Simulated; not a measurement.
# AlGaN2: a line through an energy map

How does the energy of AlGaN₂ (P-4m2, No. 115; 8 atoms in the cell) vary with shift of Al1 along [0 0 1], at shift of Al1 along [1 0 0] = −0.192 Å?

Computed with an electronic-structure code (DFT PBE, scalar-relativistic, plane waves, PAW, unless a step's input says otherwise).

8 further runs of the same task are left out: 8 set aside as unsound or not needed. Runs told in other sessions of the task aren't counted.

## Step 1: Starting point

Symmetry: P-4m2, No. 115, tetragonal system. The conventional cell has a = 3.168 Å, b = 3.168 Å, c = 4.463 Å, α = 90.00°, β = 90.00°, γ = 90.00°. Around Al (site symmetry -4m2) lie 4 N at 1.91 Å. Ga (site symmetry -4m2) has 4 N at 1.97 Å in its first shell of neighbours. Around N (site symmetry 2mm) lie 2 Al at 1.91 Å and 2 Ga at 1.97 Å.

Structure file:

```
Al Ga N
1.0
     3.16818    0.00000    0.00000
     0.00000    3.16818    0.00000
     0.00000    0.00000    4.46297
Al Ga N
1 1 2
Direct
  0.50000 0.50000 0.50000
  0.00000 0.00000 0.00000
  0.50000 0.00000 0.73821
  0.00000 0.50000 0.26179
```

It goes back to an entry of the Materials Project, which need not be the stable form.

This cell was relaxed beforehand with the same method: volume 11.20 Å³/atom, gap on the mesh 2.65 eV.

## Step 2: The scan

Atoms count from 1 in the order of the input.

One atom moved over a plane, all else fixed.

The axes are (1) shift of Al1 along [1 0 0]: 11 values from −0.480 Å; (2) shift of Al1 along [0 0 1]: 11 values from −0.480 Å.

Nothing else is relaxed (all other atoms fixed). Energies count from the relaxed crystal. Points are written as (first, second).

## Step 3: Grid point (−0.192 Å, −0.480 Å)

Input file input.yaml:

```yaml
crystal:
  lattice:
    - [0.0, 0.0, 4.4629674098]
    - [-3.1681813042, 3.1681813042, 0.0]
    - [-3.1681813042, -3.1681813042, 0.0]
  atoms:
    - { symbol: Al, position: [0.3924482399, 0.5303012962, 0.0303012962] }
    - { symbol: Al, position: [0.5, 0.0, 0.5] }
    - { symbol: Ga, position: [0.0, 0.5, 0.5] }
    - { symbol: Ga, position: [0.0, 1.0, 1.0] }
    - { symbol: "N", position: [0.7382069778, 0.25, 0.25] }
    - { symbol: "N", position: [0.7382069778, 0.75, 0.75] }
    - { symbol: "N", position: [0.2617930222, 0.25, 0.75] }
    - { symbol: "N", position: [0.2617930222, 0.75, 0.25] }
basis:
  ecutwfc: 420
kpoints:
  mp_grid: { grid: [6, 6, 6] }
hamiltonian:
  xc: pbe
  pseudopotentials: { kind: paw, paw: { folder: soft_1 } }
scf:
  occupations: { method: gaussian, width: 0.05 }
output:
  forces: true
  stress: true
  eigenvalues: true
```

The run is started by

```console
$ dft run input.yaml --threads 2 --pin off --max-ram 4096MiB --backend cpu --events-out ev --progress --plain --runs-dir out
```

The program printed, cut to the lines that bear on the results:

```text
Warning: RAYON_NUM_THREADS=2 ignored (pool sized by the plan → 2); use --threads N
[...]
Pseudopotentials: kind: paw
Pseudopotential: Al, paw, valence charge 3, recommended cutoff 420 eV (normal), <dir>
Pseudopotential: Ga, paw, valence charge 13, recommended cutoff 420 eV (normal), <dir>
Pseudopotential: N, paw, valence charge 5, recommended cutoff 420 eV (normal), <dir>
Functional definition: PBE
[...]
Crystal: 8 atoms, lattice volume = 89.593 Å³
Basis set: ecut = 420 eV, 1759 PW (Γ), exchange–correlation on 60×60×60 points (8 copies of the dense FFT grid, shifted against one another)
Bands: 34, of which v1, the nominal top of the filled ones, is band 26 counted from 1 (25 counted from 0)
Symmetry: 2 space group operations
[...]
E sigma→0 (E₀):  -10181.090252 eV
Fermi energy:    9.311694 eV
[...]
--- Forces (eV/Å), atoms counted from 1 ---
  atom   1  Al    12.89576923     0.00000000     9.70713840
  atom   2  Al    -0.67008808     0.00000000     1.19603601
  atom   3  Ga    -0.18038085    -0.77923308    -1.98746785
  atom   4  Ga    -0.18038085     0.77923308    -1.98746785
  atom   5  N     -0.23646378     0.25896065    -0.66727186
  atom   6  N     -0.23646378    -0.25896065    -0.66727186
  atom   7  N     -0.18193653     0.00000000    -0.56206301
  atom   8  N    -11.20990516     0.00000000    -5.03159069
[...]
--- Stress (GPa, compression-positive) ---
       27.754602       0.000000      10.554442
        0.000000       2.199935       0.000000
       10.554442       0.000000       0.266139
  P = ⅓ Tr σ = 10.0736 GPa (100.736 kbar)
--- Band table (eV; the first three rows and the last of 68) ---
[...]
```

Run time: 10 s. Hardware: 2 threads of Intel Xeon Platinum 8488C (Sapphire Rapids), shared host; peak memory 0.47 GiB.

On the map this point reads 3.15 eV.

## Step 4: Grid point (−0.192 Å, −0.384 Å)

input.yaml: that of step 3 with these lines changed.

```diff
@@ -6,3 +6,3 @@
   atoms:
-    - { symbol: Al, position: [0.3924482399, 0.5303012962, 0.0303012962] }
+    - { symbol: Al, position: [0.413958592, 0.5303012962, 0.0303012962] }
     - { symbol: Al, position: [0.5, 0.0, 0.5] }
```

The run is started by

```console
$ dft run input.yaml --threads 2 --pin off --max-ram 4096MiB --backend cpu --events-out ev --progress --plain --runs-dir out
```

The program printed, cut to the lines that bear on the results:

```text
[...]
SCF converged after 10 iterations
Free energy (F): -10181.967680 eV
[...]
E sigma→0 (E₀):  -10181.967680 eV
Fermi energy:    9.336630 eV
[...]
--- Forces (eV/Å), atoms counted from 1 ---
  atom   1  Al    10.53434835     0.00000000     8.49764645
  atom   2  Al    -0.70236201     0.00000000     0.99598829
  atom   3  Ga    -0.15077060    -0.75161921    -1.62228089
[...]
  atom   5  N     -0.26086282     0.33358181    -0.68652748
  atom   6  N     -0.26086282    -0.33358181    -0.68652748
  atom   7  N     -0.37554264     0.00000000    -0.41409382
  atom   8  N     -8.63313218     0.00000000    -4.46191223
[...]
--- Stress (GPa, compression-positive) ---
       20.218853       0.000000       9.430643
        0.000000       0.685782       0.000000
        9.430631       0.000000       1.326632
  P = ⅓ Tr σ = 7.4104 GPa (74.104 kbar)
--- Band table (eV; the first three rows and the last of 68) ---
[...]
```

It took 11 s on 2 threads of Intel Xeon Platinum 8488C (Sapphire Rapids), shared host; peak memory 0.47 GiB.

On the map this point reads 2.27 eV.

## Step 5: The run at (−0.192 Å, −0.288 Å)

input.yaml: that of step 4 with these lines changed.

```diff
@@ -6,3 +6,3 @@
   atoms:
-    - { symbol: Al, position: [0.413958592, 0.5303012962, 0.0303012962] }
+    - { symbol: Al, position: [0.435468944, 0.5303012962, 0.0303012962] }
     - { symbol: Al, position: [0.5, 0.0, 0.5] }
```

The run is started by

```console
$ dft run input.yaml --threads 2 --pin off --max-ram 4096MiB --backend cpu --events-out ev --progress --plain --runs-dir out
```

The program printed, cut to the lines that bear on the results:

```text
[...]
SCF converged after 10 iterations
Free energy (F): -10182.709426 eV
[...]
E sigma→0 (E₀):  -10182.709426 eV
Fermi energy:    9.354924 eV
[...]
--- Forces (eV/Å), atoms counted from 1 ---
  atom   1  Al     8.43658334     0.00000000     6.90157507
  atom   2  Al    -0.73455736     0.00000000     0.76792573
  atom   3  Ga    -0.12957832    -0.73378058    -1.23382455
[...]
  atom   5  N     -0.27612394     0.37232179    -0.63551000
  atom   6  N     -0.27612394    -0.37232179    -0.63551000
  atom   7  N     -0.52745276     0.00000000    -0.24575853
  atom   8  N     -6.36321392     0.00000000    -3.68517801
[...]
--- Stress (GPa, compression-positive) ---
       13.798196       0.000000       7.924223
        0.000000      -0.458539       0.000000
        7.924203       0.000000       1.957935
  P = ⅓ Tr σ = 5.0992 GPa (50.992 kbar)
--- Band table (eV; the first three rows and the last of 68) ---
[...]
```

Run time: 11 s. Hardware: 2 threads of Intel Xeon Platinum 8488C (Sapphire Rapids), shared host; peak memory 0.47 GiB.

On the map this point reads 1.53 eV.

## Step 6: Point (−0.192 Å, −0.192 Å)

input.yaml: that of step 5 with these lines changed.

```diff
@@ -6,3 +6,3 @@
   atoms:
-    - { symbol: Al, position: [0.435468944, 0.5303012962, 0.0303012962] }
+    - { symbol: Al, position: [0.456979296, 0.5303012962, 0.0303012962] }
     - { symbol: Al, position: [0.5, 0.0, 0.5] }
```

The run is started by

```console
$ dft run input.yaml --threads 2 --pin off --max-ram 4096MiB --backend cpu --events-out ev --progress --plain --runs-dir out
```

The program printed, cut to the lines that bear on the results:

```text
[...]
SCF converged after 10 iterations
Free energy (F): -10183.284529 eV
[...]
E sigma→0 (E₀):  -10183.284529 eV
Fermi energy:    9.361421 eV
[...]
--- Forces (eV/Å), atoms counted from 1 ---
  atom   1  Al     6.64933087     0.00000000     5.04664337
  atom   2  Al    -0.76525055     0.00000000     0.51743361
  atom   3  Ga    -0.11604894    -0.72458157    -0.82770926
[...]
  atom   5  N     -0.27965142     0.35446849    -0.51182772
  atom   6  N     -0.27965142    -0.35446849    -0.51182772
  atom   7  N     -0.62804378     0.00000000    -0.07383964
  atom   8  N     -4.46464000     0.00000000    -2.81119049
[...]
--- Stress (GPa, compression-positive) ---
        8.679410       0.000000       6.259318
        0.000000      -1.120201       0.000000
        6.259309       0.000000       2.204867
  P = ⅓ Tr σ = 3.2547 GPa (32.547 kbar)
--- Band table (eV; the first three rows and the last of 68) ---
[...]
```

Run time: 9.1 s. Hardware: 2 threads of Intel Xeon Platinum 8488C (Sapphire Rapids), shared host; peak memory 0.48 GiB.

On the map this point reads 0.96 eV.

## Step 7: Changing settings: accuracy high

input.yaml: that of step 6 with these lines changed.

```diff
@@ -25,3 +25,4 @@
   forces: true
+  eigenvalues: true
   stress: true
-  eigenvalues: true
+accuracy: high
```

The run is started by

```console
$ dft run input.yaml --threads 2 --pin off --max-ram 4096MiB --backend cpu --events-out ev --progress --plain --runs-dir out
```

The program printed, cut to the lines that bear on the results:

```text
Warning: RAYON_NUM_THREADS=2 ignored (pool sized by the plan → 2); use --threads N
[...]
[... 5 set-up lines as earlier in the session ...]
[...]
Crystal: 8 atoms, lattice volume = 89.593 Å³
[...]
  atom   5  N     -0.27965037     0.35446933    -0.51182309
  atom   6  N     -0.27965037    -0.35446933    -0.51182309
  atom   7  N     -0.62804216     0.00000000    -0.07384369
  atom   8  N     -4.46466837     0.00000000    -2.81120916
[...]
--- Stress (GPa, compression-positive) ---
        8.679446       0.000000       6.259346
        0.000000      -1.120269       0.000000
        6.259337       0.000000       2.204840
  P = ⅓ Tr σ = 3.2547 GPa (32.547 kbar)
--- Band table (eV; the first three rows and the last of 68) ---
[...]
```

Wall time 11 s (2 threads of Intel Xeon Platinum 8488C (Sapphire Rapids), shared host); peak memory 0.48 GiB.

```tsv
run	ending	energy change	pressure (GPa)	gap (eV)	force (eV/Å)	cycles	time
step 6	converged	0	3.3	2.34	8.35	10	9.1 s
variant	converged	0.0 meV/atom	3.3	2.34	8.35	13	11 s
```

The changed input (accuracy level) leaves the energy the same to the digits printed.

## Step 8: The run at (−0.192 Å, −0.096 Å)

input.yaml: that of step 6 with these lines changed.

```diff
@@ -6,3 +6,3 @@
   atoms:
-    - { symbol: Al, position: [0.456979296, 0.5303012962, 0.0303012962] }
+    - { symbol: Al, position: [0.478489648, 0.5303012962, 0.0303012962] }
     - { symbol: Al, position: [0.5, 0.0, 0.5] }
```

The run is started by

```console
$ dft run input.yaml --threads 2 --pin off --max-ram 4096MiB --backend cpu --events-out ev --progress --plain --runs-dir out
```

The program printed, cut to the lines that bear on the results:

```text
Warning: RAYON_NUM_THREADS=2 ignored (pool sized by the plan → 2); use --threads N
[...]
[... 5 set-up lines as earlier in the session ...]
[...]
Crystal: 8 atoms, lattice volume = 89.593 Å³
[...]
  atom   5  N     -0.26871222     0.25822258    -0.31665516
  atom   6  N     -0.26871222    -0.25822258    -0.31665516
  atom   7  N     -0.67394185     0.00000000     0.08585222
  atom   8  N     -2.95339566     0.00000000    -1.93459933
[...]
--- Stress (GPa, compression-positive) ---
        4.902503       0.000000       4.621151
        0.000000      -1.175174       0.000000
        4.621163       0.000000       2.148088
  P = ⅓ Tr σ = 1.9585 GPa (19.585 kbar)
--- Band table (eV; the first three rows and the last of 68) ---
[...]
```

Wall time 9.7 s (2 threads of Intel Xeon Platinum 8488C (Sapphire Rapids), shared host); peak memory 0.47 GiB.

On the map this point reads 0.57 eV.

(Part 1 of 3 ends here.)
